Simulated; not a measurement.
# Cr3SnN (Pm-3m): relaxation of cell and atoms with PBEsol

Aim: the relaxation of cell and atoms of Cr3SnN with PBEsol.

Program: an electronic-structure code. These are calculated values, not measurements. Logs are shortened: lines on timing, memory, paths and dates and some standing lists are left out, and cuts for length are marked.

## (1) The crystal as given

It takes space group Pm-3m (No. 221, cubic). The conventional cell has a = 3.937 Å, b = 3.937 Å, c = 3.937 Å, α = 90.00°, β = 90.00°, γ = 90.00°. Around Sn (site symmetry m-3m) lie 12 Cr at 2.78 Å. Around Cr (site symmetry 4/mmm) lie 2 N at 1.97 Å. Around N (site symmetry m-3m) lie 6 Cr at 1.97 Å.

The cell comes from a database or a generator and needn't be the stable form of this composition.

## (2) Relaxation of cell and atoms, PBEsol, collinear spin, ferromagnetic start

Input file input.yaml:

```yaml
crystal:
  lattice:
    - [3.936886, 0.0, 0.0]
    - [0.0, 3.936886, 0.0]
    - [0.0, 0.0, 3.936886]
  atoms:
    - { symbol: Sn, position: [0.0, 0.0, 0.0] }
    - { symbol: Cr, position: [0.5, 0.5, 0.0], spin: 3.0 }
    - { symbol: Cr, position: [0.0, 0.5, 0.5], spin: 3.0 }
    - { symbol: Cr, position: [0.5, 0.0, 0.5], spin: 3.0 }
    - { symbol: "N", position: [0.5, 0.5, 0.5] }
hamiltonian:
  xc: pbesol
  pseudopotentials: { kind: paw }
magnetization:
  spin_polarized: true
kpoints:
  mp_grid: { grid: [7, 7, 7] }
scf:
  occupations: { method: fermi_dirac, width: 0.05 }
output:
  forces: true
  stress: true
  eigenvalues: true
  write_density: true
  write_potential: true
  elf: true
  volumetric_format: npy
relax:
  f_tol: 0.01
  max_steps: 40
  cell: { stress_tol: 0.05 }
```

Potentials or basis: built-in PAW.

On the command line:

```bash
$ dft run input.yaml --threads 2 --pin off --max-ram 5632MiB --backend cpu --events-out ev --progress --plain --runs-dir out
```

Log:

```text
Warning: RAYON_NUM_THREADS=2 ignored (pool sized by the plan → 2); use --threads N
Engine: dft, aarch64-unknown-linux-gnu
Pseudopotentials: kind: paw
Pseudopotential: Sn, paw, valence charge 14, recommended cutoff 420 eV (normal), Sn.paw
Pseudopotential: Cr, paw, valence charge 14, recommended cutoff 420 eV (normal), Cr.paw
Pseudopotential: N, paw, valence charge 5, recommended cutoff 420 eV (normal), N.paw
Functional definition: PBEsol
  exchange = pbesol_x
  correlation = pbesol_c
Crystal: 5 atoms, lattice volume = 61.018 Å³
Basis set: ecut = 420 eV, 1213 PW (Γ), exchange–correlation on 54×54×54 points (8 copies of the dense FFT grid, shifted against one another)
Bands: 42, of which v1, the nominal top of the filled ones, is band 31 counted from 1 (30 counted from 0)
Symmetry: 48 space group operations
Space group: Pm-3m (ITA 221), of the structure as read, at distance tolerance 3.9e-5 Å
Magnetic group: BNS 221.92 (UNI 1594), of the structure as read, at distance tolerance 3.9e-5 Å
k-points: 20 of 343
Non-local potential: Sn, projectors of the file, l = 0: 2, l = 1: 2, l = 2: 2, l = 3: 2
Non-local potential: Cr, projectors of the file, l = 0: 3, l = 1: 2, l = 2: 3, l = 3: 1
Non-local potential: N, projectors of the file, l = 0: 2, l = 1: 2, l = 2: 1
PAW form: soft (Blöchl's): semilocal exchange-correlation on the pseudo side does not see the compensation charge
PAW frozen core: Sn, regenerated for the run's functional, and the local potential with it (the file was generated under x = pbe(κ = 0.804, μ = 0.2195149727645171), c = pbe(β = 0.06672455060314922))
PAW frozen core: Cr, regenerated for the run's functional, and the local potential with it (the file was generated under x = pbe(κ = 0.804, μ = 0.2195149727645171), c = pbe(β = 0.06672455060314922))
PAW frozen core: N, regenerated for the run's functional, and the local potential with it (the file was generated under x = pbe(κ = 0.804, μ = 0.2195149727645171), c = pbe(β = 0.06672455060314922))
PAW one-centre angular grid: Sn, 590 points (default); XC on 64 Gauss nodes
PAW one-centre angular grid: Cr, 590 points (default); XC on 64 Gauss nodes
PAW one-centre angular grid: N, 110 points (default); XC on 64 Gauss nodes
Initial density: superposition of atomic densities (chi_scale 0.1, normalization cell, long waves kept (reshape's long-wave potential 0.02 eV rms))
Starting moments: Σ|m| = 9 μB on 3 of 5 sites
Initial wavefunctions: pseudopotential atomic-orbital guess
Functional: x = pbesol(κ = 0.804, μ = 0.12345679012345678), c = pbesol(β = 0.046)
SCF iter   1: F=—  HF=-16379.177467 eV  |F-HF|=—  |Δ(HF+E_count)|=         —  Δρ=1.02e-1 (↑1.02e-1 ↓4.15e-2)  dr2=1.03e1  dr2_m=1.17e0  M=6.269 μB ∫|m|=6.642 μB  β_m=0.30  ethr=3.10e-3  ⟨swp⟩=6.1  Hψ=5643  notcnv=0  defer=1
Mixer restart at iter 1: flushing history
preconditioner: auto → Kerker (q_TF=auto, 2.728 Å⁻¹)  [metal: Δε(μ)=0.015 eV  Ē_g=13.073 eV  σ=0.050 eV  W_gap=0.07  n_scr=18 (ndim 8)  ℏωp=28.9 eV  f_vac=0.000  D(μ)=4.81/eV (n_scr^D=56)]
spin=Collinear: Kerker preconditioning applied to the charge; magnetization (m = ρ↑ − ρ↓) channel mixes plain (no charge-response kernel on spin).
SCF iter   2: F=—  HF=-16376.794061 eV  |F-HF|=—  |Δ(HF+E_count)|=    2.38e0  Δρ=5.51e-2 (↑5.51e-2 ↓2.51e-2)  dr2=2.59e0  dr2_m=5.00e-1  M=6.113 μB ∫|m|=6.572 μB  β_m=0.44  ethr=3.10e-3  ⟨swp⟩=2.6  Hψ=3270  notcnv=0  defer=72
SCF iter   3: F=—  HF=-16376.193279 eV  |F-HF|=—  |Δ(HF+E_count)|=   6.01e-1  Δρ=2.27e-2 (↑2.27e-2 ↓1.87e-2)  dr2=1.94e-1  dr2_m=1.79e-1  M=5.590 μB ∫|m|=6.136 μB  β_m=0.72  ethr=3.10e-3  ⟨swp⟩=2.0  Hψ=2489  notcnv=0  defer=72
SCF iter   4: F=—  HF=-16377.274372 eV  |F-HF|=—  |Δ(HF+E_count)|=         —  Δρ=6.40e-2 (↑6.40e-2 ↓5.74e-2)  dr2=4.00e-2  dr2_m=2.05e0  M=2.677 μB ∫|m|=3.061 μB  β_m=1.00  ethr=3.19e-4  ⟨swp⟩=2.8  Hψ=3092  notcnv=0  defer=74
Mixer restart at iter 4: flushing history
SCF iter   5: F=—  HF=-16376.835957 eV  |F-HF|=—  |Δ(HF+E_count)|=   4.38e-1  Δρ=9.09e-3 (↑2.07e-3 ↓9.09e-3)  dr2=5.07e-2  dr2_m=9.41e-3  M=2.605 μB ∫|m|=2.874 μB  β_m=0.72  ethr=8.20e-5  ⟨swp⟩=2.5  Hψ=3524  notcnv=0  defer=73
SCF iter   6: F=—  HF=-16376.832625 eV  |F-HF|=—  |Δ(HF+E_count)|=   3.33e-3  Δρ=1.00e-2 (↑1.00e-2 ↓4.43e-3)  dr2=1.64e-2  dr2_m=2.76e-2  M=2.386 μB ∫|m|=2.631 μB  β_m=0.71  ethr=8.20e-5  ⟨swp⟩=2.1  Hψ=3432  notcnv=0  defer=73
SCF iter   7: F=—  HF=-16376.825167 eV  |F-HF|=—  |Δ(HF+E_count)|=   7.46e-3  Δρ=3.69e-3 (↑3.14e-3 ↓3.69e-3)  dr2=7.57e-4  dr2_m=6.32e-3  M=2.387 μB ∫|m|=2.625 μB  β_m=0.58  ethr=2.68e-5  ⟨swp⟩=2.0  Hψ=3205  notcnv=0  defer=75
SCF iter   8: F=—  HF=-16376.825366 eV  |F-HF|=—  |Δ(HF+E_count)|=   2.00e-4  Δρ=1.89e-3 (↑1.89e-3 ↓1.82e-3)  dr2=8.32e-5  dr2_m=1.86e-3  M=2.255 μB ∫|m|=2.477 μB  β_m=0.90  ethr=1.24e-6  ⟨swp⟩=2.0  Hψ=2526  notcnv=0  defer=75
[... 121 lines left out ...]
SCF iter   2: F=—  HF=-16376.934327 eV  |F-HF|=—  |Δ(HF+E_count)|=   3.67e-7  Δρ=5.44e-7 (↑5.44e-7 ↓5.25e-7)  dr2=2.58e-10  dr2_m=1.44e-12  M=0.464 μB ∫|m|=0.521 μB  β_m=0.55  ethr=1.23e-12  ⟨swp⟩=3.3  Hψ=3462  notcnv=0
SCF iter   3: F=—  HF=-16376.934327 eV  |F-HF|=—  |Δ(HF+E_count)|=  1.46e-11  Δρ=2.41e-7 (↑2.27e-7 ↓2.41e-7)  dr2=2.01e-11  dr2_m=9.86e-13  M=0.464 μB ∫|m|=0.521 μB  β_m=0.63  ethr=1.00e-12  ⟨swp⟩=2.0  Hψ=1864  notcnv=0
SCF iter   4: F=—  HF=-16376.934327 eV  |F-HF|=—  |Δ(HF+E_count)|=  3.64e-11  Δρ=9.29e-8 (↑6.70e-8 ↓9.29e-8)  dr2=2.09e-12  dr2_m=1.53e-12  M=0.464 μB ∫|m|=0.521 μB  β_m=0.75  ethr=1.00e-12  ⟨swp⟩=1.0  Hψ=1680  notcnv=0
SCF iter   5: F=-16376.934327 eV  HF=-16376.934327 eV  |F-HF|=2.36e-11  |Δ(HF+E_count)|=  1.82e-11  Δρ=1.01e-7 (↑9.48e-8 ↓1.01e-7)  dr2=2.44e-11  dr2_m=1.16e-14  M=0.464 μB ∫|m|=0.521 μB  ethr=1.00e-12  ⟨swp⟩=3.7  Hψ=5360  notcnv=0
the starting moments were not kept: the SCF closed with an absolute magnetisation of 5.2e-1 μB, where they sum to 9 μB in size (3 sites). That is at most 0.1 of that sum.
SCF 7 converged in 5 iterations: F = -16376.934327 eV  dr2 = 2.44e-11
relax step   7: F+E_penalty+E_count = -16376.93432660 eV  Δ(F+E_penalty+E_count) = +5.189e-5 eV  max|allowed force component| = 8.175e-29 eV/Å  Δτ_max = 0.0000 Å  P = -0.000 GPa  Ω = 58.106 Å³  stress off target by 3.17e-4 GPa  SCF on the basis re-selected at this cell (its energy is not comparable with the rows above)  (5 SCF iters)
basis re-selected at this cell: Δ(F+E_penalty+E_count) = +5.189e-5 eV, ΔP = -0.000 GPa vs the last step (what re-selecting the basis moved, of the pressure what is left beyond the Pulay correction that the steps carried, after the strain that the cell walked since its last selection, with what the two solves' SCF thresholds leave and, on support functions, any second-order correction that the steps lacked; it is no measure of the basis error at this ecutwfc). This SCF's stress stands 3.17e-4 GPa from its target on what of the cell is left free (relax.cell.stress_tol is 5.00e-2 GPa) and its largest allowed force component is 8.18e-29 eV/Å (relax.f_tol is 1.00e-2 eV/Å): within both
an SCF from ferrimagnetic starting moments (0.00, 3.00, -3.00, 3.00, 0.00 Bohr magnetons, atom by atom) was not made, so that it is not known whether that order lies lower: the deck asks for what bars it, or types moments that do (magnetization.spin_polarized, in the input reference, names some of the keys), or the run goes by scf.lower_state_search: light, the default, which as a rule tries one only behind a close that has lost an order of both signs, or on which an open d or half-filled 4f shell of a PAW file has lost a moment that was set nearer to Hund's than to what is left; or, under a Hubbard U, one that names an f shell that the input leaves bare beside given moments, or a larger moment for a shell of low spin that is given one. standard, with a start from the atoms, tries one behind each close (in a relaxation, ahead of its steps or at their end). To set out from that order, type those moments (crystal.atoms[].spin; where shells were raised to Hund's moment, beside crystal.symmetry.detect: false) under scf.lower_state_search: light. The bands of the close that named these starting moments, or of the one ahead of a search that led to it (under cold or Methfessel-Paxton smearing those of the Gaussian ahead of it) read a cost of +2.66 meV for the turn to them, carried on from a small turn (+2.66 by the pairs of d shells alone)
SCF converged after 5 iterations
Magnetization: 0.4639 μB (30.7320 up, 30.2680 down)
Absolute magnetization: 0.5214 μB (∫|ρ↑−ρ↓|, with the PAW one-centre terms)
Spin contamination: 0.0046 ħ² per cell (⟨S²⟩ above its minimum at these occupations)
Per-site moments (μB) at R_I (Å): [(-0.009793435608002653, 1.129750979126615), (0.1330969599489811, 0.7988545783925711), (0.13309695994898119, 0.7988545783925711), (0.1330969599489811, 0.7988545783925711), (-0.012980106053931724, 0.7988545783925711)]
Free energy (F): -16376.934327 eV
Harris-Foulkes:  -16376.934327 eV  (|F-HF|=2.36e-11)
Internal energy: -16376.885653 eV  (E = F + TS)
E sigma→0 (E₀):  -16376.909990 eV
Entropy (-TS):   -0.048674 eV (-9.735 meV/atom)
Fermi energy:    18.541691 eV
--- Per-component energies (eV) ---
  E_band       = -410.025597
  E_kinetic    = 1361.069771
  E_local      = -4476.394612  (includes V_loc(G=0)·N_el)
  E_nonlocal   = 260.649499
  E_hartree    = 2128.782027
  E_xc         = -858.030160
  E_vxc        = -710.741877  (∫ρ·V_xc dr)
  E_paw        = -7696.556912  (= ΣΔE_a)
  E_vpaw       = -1102.173475  (= ΣTr[D̂ρ^β])
  E_aug_tail   = 0.001366  (compensation charges beyond the density's cutoff)
  E_ewald      = -7097.199569
  E_core_change = 0.792937  (= ΣΔE_core)
  E_smearing   = -0.048674  (= −TS)
  E_closure    = 0.000000  (closes the sum)
  Σ components = -16376.934327   (vs F -16376.934327, Δ=0.00e0)
--- Forces (eV/Å), atoms counted from 1 ---
  atom   1  Sn     0.00000000    -0.00000000    -0.00000000
  atom   2  Cr    -0.00000000    -0.00000000     0.00000000
  atom   3  Cr    -0.00000000    -0.00000000    -0.00000000
  atom   4  Cr    -0.00000000     0.00000000    -0.00000000
  atom   5  N     -0.00000000     0.00000000    -0.00000000
  max |Σ_I F_I| component: 2.22e-28 eV/Å
--- Stress (GPa, compression-positive) ---
       -0.000317       0.000000      -0.000000
        0.000000      -0.000317      -0.000000
       -0.000000      -0.000000      -0.000317
  P = ⅓ Tr σ = -0.0003 GPa (-0.003 kbar)
--- Band table (eV; the first three rows and the last of 40) ---
  k-point 0 ↑: bands = ["-53.0553", "-52.9671", "-52.9671", "-24.7252", "-24.7252", "-24.7252", "-24.4584", "-24.4584", "-24.4584", "-24.3790", "-24.3790", "-24.3790", "-2.8758", "-2.8758", "-2.8604", "-2.8604", "-2.8604", "1.2134", "8.0904", "13.6527", "13.6527", "13.6527", "15.6135", "15.6135", "15.6135", "15.6172", "15.6172", "18.3874", "18.3874", "18.3874", "18.9071", "18.9071", "19.4286", "19.4286", "19.4286", "20.0115", "20.2016", "20.2016", "20.2016", "21.8980", "25.7777", "25.7777"]
  k-point 1 ↑: bands = ["-53.0514", "-52.9709", "-52.9671", "-24.7163", "-24.7163", "-24.7110", "-24.4614", "-24.4614", "-24.4595", "-24.3972", "-24.3851", "-24.3851", "-2.8730", "-2.8651", "-2.8598", "-2.8586", "-2.8586", "1.3267", "8.2281", "13.1139", "13.5473", "13.5473", "15.3606", "15.5840", "15.5840", "15.6632", "15.7842", "18.1055", "18.1590", "18.1590", "18.3023", "18.9030", "19.8661", "19.8845", "19.8845", "20.1498", "20.2019", "20.3666", "20.3666", "22.0966", "25.7476", "26.1785"]
  k-point 2 ↑: bands = ["-53.0409", "-52.9813", "-52.9670", "-24.6940", "-24.6940", "-24.6708", "-24.4714", "-24.4714", "-24.4620", "-24.4465", "-24.3981", "-24.3981", "-2.8667", "-2.8585", "-2.8545", "-2.8545", "-2.8411", "1.6001", "8.5499", "12.2573", "13.3427", "13.3427", "14.2880", "15.4443", "15.4443", "15.7869", "16.2357", "17.6659", "18.1002", "18.1433", "18.1433", "18.8670", "19.4784", "19.8427", "19.8427", "20.2028", "20.8761", "21.4859", "21.4859", "22.1949", "25.6640", "26.8725"]
  k-point 19 ↓: bands = ["-52.8316", "-52.8272", "-52.8272", "-24.8249", "-24.4377", "-24.4356", "-24.4356", "-24.3112", "-24.3112", "-24.1695", "-24.1695", "-24.1676", "-2.8827", "-2.8827", "-2.8827", "-2.7992", "-2.7992", "3.1010", "10.2680", "10.7357", "10.7357", "10.7597", "14.8975", "15.0879", "15.0879", "17.3619", "17.3619", "17.4623", "17.5150", "17.5150", "17.6464", "19.0507", "19.0507", "20.1047", "20.1047", "20.1073", "21.0790", "21.9803", "21.9803", "22.0602", "26.2495", "27.3967"]
--- Relaxed structure (5 steps of the walk, 5 accepted, 2 SCFs on fresh bases) ---
  F+E_penalty+E_count = -16376.93432660 eV   max|allowed force component| = 8.175e-29 eV/Å   (the final SCF, on the basis selected at the relaxed cell)
  cell:  # Å, volume = 58.1060 Å³
    - [3.873234319479133, 8.837209796901847e-34, -4.814824860968089e-34]
    - [8.837209796901847e-34, 3.873234319479133, -6.419766481290786e-35]
    - [-4.49383653690355e-34, -5.617295671129437e-35, 3.873234319479133]
  atoms:
    - { symbol: Sn, position: [4.382428756779446e-36, 2.0892974305453443e-36, -2.6243614066609732e-36] }
    - { symbol: Cr, position: [0.49999999999999994, 0.49999999999999994, 6.879393978620652e-37] }
    - { symbol: Cr, position: [4.382428756733139e-36, 0.49999999999999994, 0.49999999999999994] }
    - { symbol: Cr, position: [0.49999999999999994, -1.9873804827111555e-36, 0.49999999999999994] }
    - { symbol: N, position: [0.49999999999999994, 0.49999999999999994, 0.49999999999999994] }
```

Run time: 64 s. Hardware: 2 threads of Arm Neoverse N1, shared host; peak memory 0.43 GiB.

What came out:

```
Free energy                            : -16376.9343 eV
Relaxed volume                         : 11.62 Å³/atom
Relaxed cell                           : a = 3.873 Å, b = 3.873 Å, c = 3.873 Å, α = 90.00°, β = 90.00°, γ = 90.00°
Space group after relaxing (to 0.05 Å) : Pm-3m (No. 221)
Energy gained by relaxing              : 20.4 meV/atom
Ionic steps                            : 7
Pressure after relaxing                : 0.0 GPa
Band gap on the k mesh                 : none (metal or under the smearing width)
Net moment                             : 0.46 μB per cell
Absolute moment                        : 0.52 μB per cell
Site moments                           : Sn -0.01; Cr +0.13; N -0.01 μB
```

Step by step:
```tsv
step	energy change (eV)	largest force (eV/Å)	volume (Å³)
1	0.0000	0.0000	61.02
2	-0.1043	0.0000	58.40
3	-0.1058	0.0000	58.10
4	-0.1057	0.0000	58.13
5	-0.1021	0.0000	58.13
6	-0.1022	0.0000	58.11
7	-0.1021	0.0000	58.11
```

Final structure:
```yaml
crystal:
  lattice:
    - [3.87323, 0.00000, 0.00000]
    - [0.00000, 3.87323, 0.00000]
    - [0.00000, 0.00000, 3.87323]
  atoms:
    - { symbol: Sn, position: [0.00000, 0.00000, 0.00000] }
    - { symbol: Cr, position: [0.50000, 0.50000, 0.00000] }
    - { symbol: Cr, position: [0.00000, 0.50000, 0.50000] }
    - { symbol: Cr, position: [0.50000, 0.00000, 0.50000] }
    - { symbol: N, position: [0.50000, 0.50000, 0.50000] }
```

Caveat: the plane-wave basis is chosen anew once the cell has moved, so the energies of steps on either side of that aren't comparable; the PAW data sets come from PBE, with cores solved anew for the run's functional, which leaves a small shift of forces and pressure; the starting moments weren't kept. 
